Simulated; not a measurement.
HfTaN2: band structure with r2SCAN

Crystal: HfTaN2.

```
Ta Hf N
1.0
     1.58632    0.91586    5.13439
    -1.58632    0.91586    5.13439
     0.00000   -1.83172    5.13439
Ta Hf N
1 1 2
Cartesian
  0.0000 0.0000 7.7016
  0.0000 0.0000 0.0000
  0.0000 0.0000 11.5478
  0.0000 0.0000 3.8554
```

The cell comes from a database or a generator and needn't be the stable form of this composition.

- Program: an electronic-structure code
- Task: band structure
- Functional: r2SCAN
- Potentials or basis: built-in PAW
- Cutoff: 500 eV (not typed: the program's choice for these potentials)
- k mesh: 10 × 10 × 10
- Occupations: fermi-dirac, width 0.05 eV
- Spin: no spin polarisation
- Path: [["G", "L", "B1"], ["B", "Z", "G", "X"], ["Q", "F", "P1", "Z"], ["L", "P"]]
- Points for each segment of the path: 14

- Pressure: -3.2 GPa
- Largest force: 0.091 eV/Å
- Band gap on the k mesh: none (metal or under the smearing width)

Forces in eV/Å, atoms in the order of the input:
```
Ta   0.000  0.000  0.000
Hf   0.000  0.000  0.000
N    0.000  0.000  0.091
N    0.000  0.000 -0.091
```

Stress tensor (GPa, compression positive):
```
-3.30  0.00  0.00
 0.00 -3.30  0.00
 0.00  0.00 -2.91
```

Levels at the corners of the path, in eV from the Fermi level:
```csv
point,band 20,band 21,band 22,band 23,band 24,band 25,band 26,band 27,band 28,band 29
Γ,-7.24,-3.66,-3.66,-3.61,-1.33,-1.33,-1.17,1.10,1.10,1.85
L,-6.63,-6.58,-6.07,-5.98,-1.71,-0.79,2.61,2.64,3.96,4.44
B1,-6.67,-6.53,-6.30,-6.29,-0.44,-0.34,1.60,2.81,3.72,3.73
B,-6.67,-6.53,-6.30,-6.29,-0.44,-0.34,1.60,2.81,3.72,3.73
Z,-6.04,-6.04,-5.84,-5.84,-0.51,-0.15,-0.15,0.45,1.21,1.21
Γ,-7.24,-3.66,-3.66,-3.61,-1.33,-1.33,-1.17,1.10,1.10,1.85
X,-6.65,-6.49,-6.45,-6.23,-0.56,0.62,0.80,2.93,3.26,4.01
Q,-6.65,-6.49,-6.45,-6.23,-0.56,0.62,0.80,2.93,3.26,4.01
F,-7.12,-6.41,-4.65,-4.47,-4.42,2.39,2.40,2.99,3.14,4.39
P1,-7.03,-6.70,-5.15,-4.63,-3.86,2.06,2.37,2.39,3.26,4.53
Z,-6.04,-6.04,-5.84,-5.84,-0.51,-0.15,-0.15,0.45,1.21,1.21
L,-6.63,-6.58,-6.07,-5.98,-1.71,-0.79,2.61,2.64,3.96,4.44
P,-7.03,-6.70,-5.15,-4.63,-3.86,2.06,2.37,2.39,3.26,4.53
```

Wall time 16 s on 2 threads of Arm Neoverse V1, with other jobs on the host, peak memory 0.57 GiB.

Caveat: spin-orbit coupling is left out, which moves the levels of the heavy elements; the PAW data sets come from PBE, with cores solved anew for the run's functional, which leaves a small shift of forces and pressure.
